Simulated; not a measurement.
# ZrCl3 on Al (100)

This session takes Al and sets out to find where and how strongly ZrCl3 adsorbs.

Program: an electronic-structure code. Level of theory: DFT PBE+D3(BJ), scalar-relativistic, plane waves, PAW. These are calculated values, not measurements.

2 further runs of the same task are left out: 2 set aside as unsound or not needed.

**1. Starting point**

Symmetry: P4mm, No. 99, tetragonal system. Conventional cell: a = 2.816 Å, b = 2.816 Å, c = 22.974 Å, α = 90.00°, β = 90.00°, γ = 90.00°. Al (site symmetry 4mm) has 8 Al at 2.82 Å in its first shell of neighbours. Around Al (site symmetry 4mm) lie 12 Al at 2.82 to 2.88 Å. Al (site symmetry 4mm) has 8 Al at 2.82 to 2.87 Å in its first shell of neighbours.

Coordinates:

```cif
data_structure
_symmetry_space_group_name_H-M 'P 1'
_symmetry_Int_Tables_number 1
_cell_length_a 5.6324
_cell_length_b 5.6324
_cell_length_c 22.9741
_cell_angle_alpha 90.000
_cell_angle_beta 90.000
_cell_angle_gamma 90.000
_cell_volume 728.83
loop_
_atom_site_label
_atom_site_type_symbol
_atom_site_fract_x
_atom_site_fract_y
_atom_site_fract_z
_atom_site_occupancy
Al1 Al 0.25000 0.25000 0.36998 1
Al2 Al 0.25000 0.75000 0.36998 1
Al3 Al 0.75000 0.25000 0.36998 1
Al4 Al 0.75000 0.75000 0.36998 1
Al5 Al 0.50000 0.50000 0.45666 1
Al6 Al 0.50000 0.00000 0.45666 1
Al7 Al 0.00000 0.50000 0.45666 1
Al8 Al 0.00000 0.00000 0.45666 1
Al9 Al 0.75000 0.75000 0.54696 1
Al10 Al 0.75000 0.25000 0.54696 1
Al11 Al 0.25000 0.75000 0.54696 1
Al12 Al 0.25000 0.25000 0.54696 1
Al13 Al 0.00000 0.00000 0.63679 1
Al14 Al 0.00000 0.50000 0.63679 1
Al15 Al 0.50000 0.00000 0.63679 1
Al16 Al 0.50000 0.50000 0.63679 1
```

Miller indices refer to the conventional cell of the relaxed bulk, Fm-3m (No. 225): a = 3.983 Å, b = 3.983 Å, c = 3.983 Å, α = 90.00°, β = 90.00°, γ = 90.00°.

It is a (100) slab, 6.0 Å thick as cut, with 17 Å of vacuum, in a 2×2 surface cell; its outer planes are Al (top) and Al (bottom). An earlier relaxation, lower half held, gave -8600.1290 eV, work function 4.29 eV (top face), 4.31 eV (bottom face).

**2. ZrCl3 put at a top (Al) site**

File input.yaml:

```yaml
crystal:
  lattice:
    - [5.6324246419, 0.0, 0.0]
    - [0.0, 5.6324246419, 0.0]
    - [0.0, 0.0, 25.777835825]
  atoms:
    - { symbol: Al, position: [0.25, 0.25, 0.3297406368] }
    - { symbol: Al, position: [0.25, 0.75, 0.3297406368] }
    - { symbol: Al, position: [0.75, 0.25, 0.3297406368] }
    - { symbol: Al, position: [0.75, 0.75, 0.3297406368] }
    - { symbol: Al, position: [0.5, 0.5, 0.4069916071] }
    - { symbol: Al, position: [0.5, 0.0, 0.4069916071] }
    - { symbol: Al, position: [0.0, 0.5, 0.4069916071] }
    - { symbol: Al, position: [0.0, 0.0, 0.4069916071] }
    - { symbol: Al, position: [0.75, 0.75, 0.4874728472] }
    - { symbol: Al, position: [0.75, 0.25, 0.4874728472] }
    - { symbol: Al, position: [0.25, 0.75, 0.4874728472] }
    - { symbol: Al, position: [0.25, 0.25, 0.4874728472] }
    - { symbol: Al, position: [0.0, 0.0, 0.5675312805] }
    - { symbol: Al, position: [0.0, 0.5, 0.5675312805] }
    - { symbol: Al, position: [0.5, 0.0, 0.5675312805] }
    - { symbol: Al, position: [0.5, 0.5, 0.5675312805] }
    - { symbol: Zr, position: [0.0, 0.0, 0.6823586081] }
    - { symbol: Cl, position: [-0.0272554937, 0.391116676, 0.7135383915] }
    - { symbol: Cl, position: [-0.3250892304, -0.219162288, 0.7135383915] }
    - { symbol: Cl, position: [0.3523447241, -0.171954388, 0.7135383915] }
basis:
  ecutwfc: 420
kpoints:
  mp_grid: { grid: [5, 5, 1] }
hamiltonian:
  xc: pbe
  dispersion: d3bj
scf:
  occupations: { method: gaussian, width: 0.1 }
output:
  forces: true
  eigenvalues: true
relax:
  adjacent_minimum: "off"
  f_tol: 0.03
  max_steps: 70
  constraints: [{ sites: [0, 1, 2, 3, 4, 5, 6, 7] }]
efield:
  axis: 3
  dipole_correction: true
  ramp_width: 0.04
```

Started as:

```bash
$ dft run input.yaml --threads 4 --pin off --max-ram 10240MiB --backend cpu --events-out ev --progress --plain --runs-dir out
```

Log:

```text
Warning: RAYON_NUM_THREADS=4 ignored (pool sized by the plan → 4); use --threads N
Engine: dft, aarch64-unknown-linux-gnu
Pseudopotentials: kind: paw
Pseudopotential: Al, paw, valence charge 3, recommended cutoff 420 eV (normal), Al.paw
Pseudopotential: Zr, paw, valence charge 12, recommended cutoff 420 eV (normal), Zr.paw
Pseudopotential: Cl, paw, valence charge 7, recommended cutoff 420 eV (normal), Cl.paw
Functional definition: PBE
  parameter kappa = 0.804
  parameter beta = 0.06672455060314922
  exchange = pbe_x(kappa = kappa, mu = beta*pi^2/3)
  correlation = pbe_c(beta = beta)
Crystal: 20 atoms, lattice volume = 817.781 Å³
Basis set: ecut = 420 eV, 15979 PW (Γ), exchange–correlation on 80×80×360 points (8 copies of the dense FFT grid, shifted against one another)
Bands: 61, of which v1, the nominal top of the filled ones, is band 41 counted from 1 (40 counted from 0)
Symmetry: 1 space group operations
Space group: P1 (ITA 1), of the structure as read, at distance tolerance 9.4e-5 Å
k-points: 13 of 25 (time reversal used)
Non-local potential: Al, projectors of the file, l = 0: 2, l = 1: 2, l = 2: 1
Non-local potential: Zr, projectors of the file, l = 0: 3, l = 1: 2, l = 2: 2, l = 3: 2
Non-local potential: Cl, projectors of the file, l = 0: 2, l = 1: 2, l = 2: 2
PAW form: soft (Blöchl's): semilocal exchange-correlation on the pseudo side does not see the compensation charge
PAW one-centre angular grid: Al, 110 points (default); XC on 64 Gauss nodes
PAW one-centre angular grid: Zr, 590 points (default); XC on 64 Gauss nodes
PAW one-centre angular grid: Cl, 110 points (default); XC on 64 Gauss nodes
Initial density: superposition of atomic densities (neutral atoms: chi_scale 0, normalization atom), corrected by the library's trained network
Initial wavefunctions: pseudopotential atomic-orbital guess
Functional: x = pbe(κ = 0.804, μ = 0.2195149727645171), c = pbe(β = 0.06672455060314922)
SCF iter   1: F=—  HF=-16024.306763 eV  |F-HF|=—  |Δ(HF+E_count)|=         —  Δρ=2.61e-3  dr2=2.13e-1  ethr=1.77e-3  p=0.088 e·Å  D=1.95e-2 V/Å  ΔV_dip=-0.50 eV  dr2_dipole=6.53e-3  V_vac-E_F(+/−)=3.68/4.18 eV  ⟨swp⟩=13.8  Hψ=5120  notcnv=0
efield: sawtooth ramp at fractional position 0.0016 (placed from the atoms, in the widest stretch of the axis that holds none; the zero of the levels goes with the place), width 0.0400; the density the first Hamiltonian is built on has a dipole p = 0.088 e·Å; the dipole correction subtracts the counter field D = 1.95e-2 V/Å, which shifts the + side's vacuum level by -0.50 eV against the − side's; the planar-averaged density in the ramp window peaks in size at 1.9e-5 e/Å³
preconditioner: auto → LDOS  [metal: Δε(μ)=0.050 eV  Ē_g=6.372 eV  σ=0.100 eV  W_gap=0.27  n_scr=102 (ndim 8)  ℏωp=10.6 eV  f_vac=0.464  D(μ)=8.91/eV (n_scr^D=38)  β→1.0]
SCF iter   2: F=—  HF=-16024.301914 eV  |F-HF|=—  |Δ(HF+E_count)|=   4.85e-3  Δρ=2.09e-3  dr2=8.86e-2  ethr=2.63e-4  p=0.019 e·Å  D=4.17e-3 V/Å  ΔV_dip=-0.11 eV  dr2_dipole=3.11e-3  V_vac-E_F(+/−)=4.23/4.34 eV  ⟨swp⟩=2.0  Hψ=1462  notcnv=0  defer=98
SCF iter   3: F=—  HF=-16024.285067 eV  |F-HF|=—  |Δ(HF+E_count)|=   1.68e-2  Δρ=9.43e-4  dr2=2.45e-2  ethr=1.09e-4  p=0.067 e·Å  D=1.48e-2 V/Å  ΔV_dip=-0.38 eV  dr2_dipole=1.09e-3  V_vac-E_F(+/−)=3.94/4.32 eV  ⟨swp⟩=2.0  Hψ=1220  notcnv=0  defer=98
SCF iter   4: F=—  HF=-16024.281045 eV  |F-HF|=—  |Δ(HF+E_count)|=   4.02e-3  Δρ=2.84e-4  dr2=1.81e-3  ethr=3.02e-5  p=0.052 e·Å  D=1.15e-2 V/Å  ΔV_dip=-0.30 eV  dr2_dipole=3.69e-6  V_vac-E_F(+/−)=4.02/4.32 eV  ⟨swp⟩=2.0  Hψ=1187  notcnv=0  defer=52
SCF iter   5: F=—  HF=-16024.281564 eV  |F-HF|=—  |Δ(HF+E_count)|=   5.19e-4  Δρ=7.06e-5  dr2=1.74e-4  ethr=2.24e-6  p=0.048 e·Å  D=1.07e-2 V/Å  ΔV_dip=-0.27 eV  dr2_dipole=3.00e-5  V_vac-E_F(+/−)=4.04/4.32 eV  ⟨swp⟩=2.0  Hψ=1222  notcnv=0  defer=34
SCF iter   6: F=—  HF=-16024.281583 eV  |F-HF|=—  |Δ(HF+E_count)|=   1.92e-5  Δρ=2.92e-5  dr2=3.43e-5  ethr=2.15e-7  p=0.047 e·Å  D=1.04e-2 V/Å  ΔV_dip=-0.27 eV  dr2_dipole=1.31e-5  V_vac-E_F(+/−)=4.05/4.32 eV  ⟨swp⟩=2.0  Hψ=1047  notcnv=0  defer=34
SCF iter   7: F=-16024.281585 eV  HF=-16024.281587 eV  |F-HF|=2.28e-6  |Δ(HF+E_count)|=   4.37e-6  Δρ=1.27e-5  dr2=3.35e-6  ethr=2.78e-8  p=0.047 e·Å  D=1.05e-2 V/Å  ΔV_dip=-0.27 eV  dr2_dipole=5.15e-8  V_vac-E_F(+/−)=4.05/4.31 eV  ⟨swp⟩=22.8  Hψ=5130  notcnv=0
SCF 1 converged in 7 iterations: F = -16024.281585 eV  dr2 = 3.35e-6
relax step   1: F+E_penalty+E_count = -16024.28158497 eV  Δ(F+E_penalty+E_count) = +0.000e0 eV  max|allowed force component| = 1.268e1 eV/Å  Δτ_max = 0.0000 Å  (7 SCF iters, dr2 threshold 2.25e-5 eV, accepted)
[... from here on, the SCF cycles and remarks between the steps are left out ...]
relax step   2: F+E_penalty+E_count = -16027.17999189 eV  Δ(F+E_penalty+E_count) = -2.898e0 eV  max|allowed force component| = 5.975e0 eV/Å  Δτ_max = 0.1948 Å  (6 SCF iters, dr2 threshold 1.00e-4 eV, accepted)
relax step   3: F+E_penalty+E_count = -16028.45034515 eV  Δ(F+E_penalty+E_count) = -1.270e0 eV  max|allowed force component| = 1.296e0 eV/Å  Δτ_max = 0.1947 Å  (6 SCF iters, dr2 threshold 1.00e-4 eV, accepted)
relax step   4: F+E_penalty+E_count = -16028.68340302 eV  Δ(F+E_penalty+E_count) = -2.331e-1 eV  max|allowed force component| = 3.546e-1 eV/Å  Δτ_max = 0.1841 Å  (6 SCF iters, dr2 threshold 1.00e-4 eV, accepted)
relax step   5: F+E_penalty+E_count = -16028.75126218 eV  Δ(F+E_penalty+E_count) = -6.786e-2 eV  max|allowed force component| = 3.360e-1 eV/Å  Δτ_max = 0.1923 Å  (8 SCF iters, dr2 threshold 7.86e-6 eV, accepted)
relax step   6: F+E_penalty+E_count = -16028.87644278 eV  Δ(F+E_penalty+E_count) = -1.252e-1 eV  max|allowed force component| = 5.813e-1 eV/Å  Δτ_max = 0.1946 Å  (6 SCF iters, dr2 threshold 8.45e-6 eV, accepted)
relax step   7: F+E_penalty+E_count = -16029.03701243 eV  Δ(F+E_penalty+E_count) = -1.606e-1 eV  max|allowed force component| = 6.319e-1 eV/Å  Δτ_max = 0.1945 Å  (6 SCF iters, dr2 threshold 1.00e-4 eV, accepted)
relax step   8: F+E_penalty+E_count = -16029.20146403 eV  Δ(F+E_penalty+E_count) = -1.645e-1 eV  max|allowed force component| = 5.432e-1 eV/Å  Δτ_max = 0.1945 Å  (5 SCF iters, dr2 threshold 1.00e-4 eV, accepted)
relax step   9: F+E_penalty+E_count = -16029.36729371 eV  Δ(F+E_penalty+E_count) = -1.658e-1 eV  max|allowed force component| = 3.907e-1 eV/Å  Δτ_max = 0.1951 Å  (5 SCF iters, dr2 threshold 1.00e-4 eV, accepted)
relax step  10: F+E_penalty+E_count = -16029.48913592 eV  Δ(F+E_penalty+E_count) = -1.218e-1 eV  max|allowed force component| = 1.788e-1 eV/Å  Δτ_max = 0.1949 Å  (6 SCF iters, dr2 threshold 7.90e-5 eV, accepted)
relax step  11: F+E_penalty+E_count = -16029.57716307 eV  Δ(F+E_penalty+E_count) = -8.803e-2 eV  max|allowed force component| = 1.891e-1 eV/Å  Δτ_max = 0.2000 Å  (7 SCF iters, dr2 threshold 6.70e-6 eV, accepted)
relax step  12: F+E_penalty+E_count = -16029.66775914 eV  Δ(F+E_penalty+E_count) = -9.060e-2 eV  max|allowed force component| = 2.794e-1 eV/Å  Δτ_max = 0.1948 Å  (7 SCF iters, dr2 threshold 7.49e-6 eV, accepted)
relax step  13: F+E_penalty+E_count = -16029.75726951 eV  Δ(F+E_penalty+E_count) = -8.951e-2 eV  max|allowed force component| = 1.986e-1 eV/Å  Δτ_max = 0.1951 Å  (6 SCF iters, dr2 threshold 7.81e-5 eV, accepted)
relax step  14: F+E_penalty+E_count = -16029.85864350 eV  Δ(F+E_penalty+E_count) = -1.014e-1 eV  max|allowed force component| = 2.106e-1 eV/Å  Δτ_max = 0.1956 Å  (7 SCF iters, dr2 threshold 1.99e-5 eV, accepted)
relax step  15: F+E_penalty+E_count = -16029.91895360 eV  Δ(F+E_penalty+E_count) = -6.031e-2 eV  max|allowed force component| = 2.812e-1 eV/Å  Δτ_max = 0.1940 Å  (6 SCF iters, dr2 threshold 2.24e-5 eV, accepted)
relax step  16: F+E_penalty+E_count = -16029.95769506 eV  Δ(F+E_penalty+E_count) = -3.874e-2 eV  max|allowed force component| = 2.031e-1 eV/Å  Δτ_max = 0.1900 Å  (6 SCF iters, dr2 threshold 7.91e-5 eV, accepted)
relax step  17: F+E_penalty+E_count = -16029.99113506 eV  Δ(F+E_penalty+E_count) = -3.344e-2 eV  max|allowed force component| = 5.503e-2 eV/Å  Δτ_max = 0.2000 Å  (6 SCF iters, dr2 threshold 2.15e-5 eV, accepted)
relax step  18: F+E_penalty+E_count = -16030.00370520 eV  Δ(F+E_penalty+E_count) = -1.257e-2 eV  max|allowed force component| = 7.656e-2 eV/Å  Δτ_max = 0.1979 Å  (8 SCF iters, accepted)
relax step  19: F+E_penalty+E_count = -16030.00464467 eV  Δ(F+E_penalty+E_count) = -9.395e-4 eV  max|allowed force component| = 2.030e-1 eV/Å  Δτ_max = 0.1605 Å  (9 SCF iters, accepted)
relax step  20: F+E_penalty+E_count = -16030.00796286 eV  Δ(F+E_penalty+E_count) = -3.318e-3 eV  max|allowed force component| = 2.397e-2 eV/Å  Δτ_max = 0.0365 Å  (5 SCF iters, dr2 threshold 4.12e-5 eV, accepted)
relax step  21: F+E_penalty+E_count = -16030.00797063 eV  Δ(F+E_penalty+E_count) = -7.762e-6 eV  max|allowed force component| = 2.483e-2 eV/Å  Δτ_max = 0.0000 Å  (5 SCF iters, accepted)
SCF converged after 5 iterations
Free energy (F): -16030.007971 eV
Harris-Foulkes:  -16030.007971 eV  (|F-HF|=3.45e-9)
Internal energy: -16029.953943 eV  (E = F + TS)
E sigma→0 (E₀):  -16029.980957 eV
Entropy (-TS):   -0.054027 eV (-2.701 meV/atom)
Fermi energy:    0.691810 eV
Dipole field:    D = -0.041427 V/Å  (p = -0.187224 e·Å, saw-weighted, corrected)
Work function:   Φ+ = 5.3342 eV   Φ− = 4.2663 eV
Levels:          The Fermi level and band energies are counted from a zero that moves with the ramp; work functions are not
--- Per-component energies (eV) ---
  E_band       = -587.214375
  E_kinetic    = 1170.156589
  E_local      = -24641.219027  (includes V_loc(G=0)·N_el)
  E_nonlocal   = 332.607459
  E_hartree    = 11844.354672
  E_xc         = -1111.730943
  E_vxc        = -1010.578602  (∫ρ·V_xc dr)
  E_paw        = -12408.770078  (= ΣΔE_a)
  E_vpaw       = -128.778949  (= ΣTr[D̂ρ^β])
  E_aug_tail   = 0.000263  (compensation charges beyond the density's cutoff)
  E_efield     = 0.003878  (sawtooth field / dipole correction)
  E_vefield    = 1.878682  (∫n·V_field dr)
  E_ewald      = 8789.678543
  E_disp       = -5.035299  (pairwise vdW)
  E_smearing   = -0.054027  (= −TS)
  E_closure    = 0.000000  (closes the sum)
  Σ components = -16030.007971   (vs F -16030.007971, Δ=0.00e0)
--- Forces (eV/Å), atoms counted from 1 ---
  atom   1  Al     0.00585502     0.00551933    -0.23863565
  atom   2  Al    -0.00282766    -0.03818116    -0.19640238
  atom   3  Al    -0.03902105    -0.00751687    -0.19508744
  atom   4  Al     0.01630115     0.02246128    -0.17649824
  atom   5  Al     0.00942816     0.01575192     0.16245935
  atom   6  Al     0.06567781    -0.01547582     0.14507471
  atom   7  Al    -0.01963528     0.06657947     0.14198720
  atom   8  Al    -0.04115104    -0.03395198     0.33124527
  atom   9  Al    -0.00742536    -0.00985609     0.00954462
  atom  10  Al    -0.00234417     0.00654033     0.01205434
  atom  11  Al     0.00687657    -0.00530071     0.01231070
  atom  12  Al     0.00385436    -0.00047235     0.01669745
  atom  13  Al     0.01331413    -0.00531319     0.00099596
  atom  14  Al    -0.00469178     0.00671427    -0.00875503
  atom  15  Al    -0.01237139    -0.00612920    -0.00429372
  atom  16  Al     0.01290789     0.00951999    -0.00943290
  atom  17  Zr     0.00209928    -0.00340133     0.00465845
  atom  18  Cl     0.00445255    -0.01452307    -0.00642655
  atom  19  Cl     0.01351573    -0.00621502    -0.00094398
  atom  20  Cl    -0.02482727     0.01324304    -0.00055991
  max |Σ_I F_I| component: 1.23e-5 eV/Å
--- Band table (eV; the first three rows and the last of 13) ---
  k-point 0: bands = ["-49.3851", "-27.5507", "-27.5242", "-27.3274", "-16.1074", "-14.7342", "-14.6072", "-10.1081", "-8.8610", "-6.7879", "-5.6695", "-5.5828", "-5.5618", "-5.5434", "-5.2680", "-4.9680", "-4.7549", "-4.3662", "-4.3443", "-4.2286", "-4.1266", "-3.8201", "-3.6568", "-3.4880", "-3.1050", "-2.8964", "-2.5932", "-2.4065", "-2.1791", "-2.1222", "-2.0085", "-1.9258", "-1.7354", "-1.7178", "-1.2337", "-0.6689", "-0.6049", "-0.3266", "-0.3002", "0.1220", "0.1727", "0.5925", "0.6058", "0.9824", "1.0457", "1.3602", "1.4438", "1.9101", "1.9141", "2.0126", "2.1788", "2.2813", "2.4189", "3.1564", "3.2473", "3.3970", "3.4753", "3.8993", "3.9921", "4.3170", "4.5336"]
[... 3 lines left out ...]
--- Relaxed structure (21 steps of the walk, 21 accepted, 0 SCFs on fresh bases) ---
  F+E_penalty+E_count = -16030.00797063 eV   max|allowed force component| = 2.483e-2 eV/Å
  atoms:
    - { symbol: Al, position: [0.25, 0.25, 0.32974063680000004] }
    - { symbol: Al, position: [0.25, 0.75, 0.32974063680000004] }
    - { symbol: Al, position: [0.75, 0.25, 0.32974063680000004] }
    - { symbol: Al, position: [0.75, 0.75, 0.32974063680000004] }
    - { symbol: Al, position: [0.5, 0.5, 0.40699160710000004] }
    - { symbol: Al, position: [0.5, 0.0, 0.40699160710000004] }
    - { symbol: Al, position: [0.0, 0.5, 0.40699160710000004] }
    - { symbol: Al, position: [0.0, 0.0, 0.40699160710000004] }
    - { symbol: Al, position: [0.7436698479934689, 0.7455559170254339, 0.49112599215583086] }
    - { symbol: Al, position: [0.7474923764591165, 0.25002324318702707, 0.4886862295440442] }
    - { symbol: Al, position: [0.24834564699358863, 0.7492317060967785, 0.48855653892478795] }
    - { symbol: Al, position: [0.2554602572094143, 0.2571420616374653, 0.4853199045020983] }
    - { symbol: Al, position: [0.004882577380805219, 0.00726233631878053, 0.5644247183214322] }
    - { symbol: Al, position: [0.006641701721175189, 0.48930957554313526, 0.565639484574578] }
    - { symbol: Al, position: [0.4861509415559087, 0.008514330733667464, 0.5657156836913818] }
    - { symbol: Al, position: [0.4995157853586137, 0.5015179482360812, 0.5724212077640144] }
    - { symbol: Zr, position: [0.2393792558026127, 0.2429555511046551, 0.6585498483911547] }
    - { symbol: Cl, position: [0.04007792776056991, 0.4927326774075849, 0.7166401624795] }
    - { symbol: Cl, position: [-0.07242874256846403, -0.05949199699197935, 0.6517742523678338] }
    - { symbol: Cl, position: [0.4794255615042906, 0.03155052348553551, 0.7166859762663694] }
```

It took 8.6 min on 4 threads of Arm Neoverse V1, shared host; peak memory 1.7 GiB.

Relaxation path:

```
step  E - E(step 1) (eV/cell)  largest force component (eV/Å)
   1                   0.0000                         12.6839
   2                  -2.8984                          5.9746
   3                  -4.1688                          1.2961
   4                  -4.4018                          0.3546
   5                  -4.4697                          0.3360
   6                  -4.5949                          0.5813
   7                  -4.7554                          0.6319
   8                  -4.9199                          0.5432
   9                  -5.0857                          0.3907
  10                  -5.2076                          0.1788
  11                  -5.2956                          0.1891
  12                  -5.3862                          0.2794
  13                  -5.4757                          0.1986
  14                  -5.5771                          0.2106
  15                  -5.6374                          0.2812
  16                  -5.6761                          0.2031
  17                  -5.7095                          0.0550
  18                  -5.7221                          0.0766
  19                  -5.7231                          0.2030
  20                  -5.7264                          0.0240
  21                  -5.7264                          0.0248
```

Step 1 is the start.

A dipole layer in the vacuum cancels the field that periodic copies would set up if the slab's two faces differ.

Atoms 1, 2, 3, 4, 5, 6, 7, 8 (counted from 1; the input counts from 0) are held at their places.

Read from this run: work function 5.33 eV (top face), 4.27 eV (bottom face); dipole along +c -0.187 e·Å per cell.

[end of part 1 of 4]
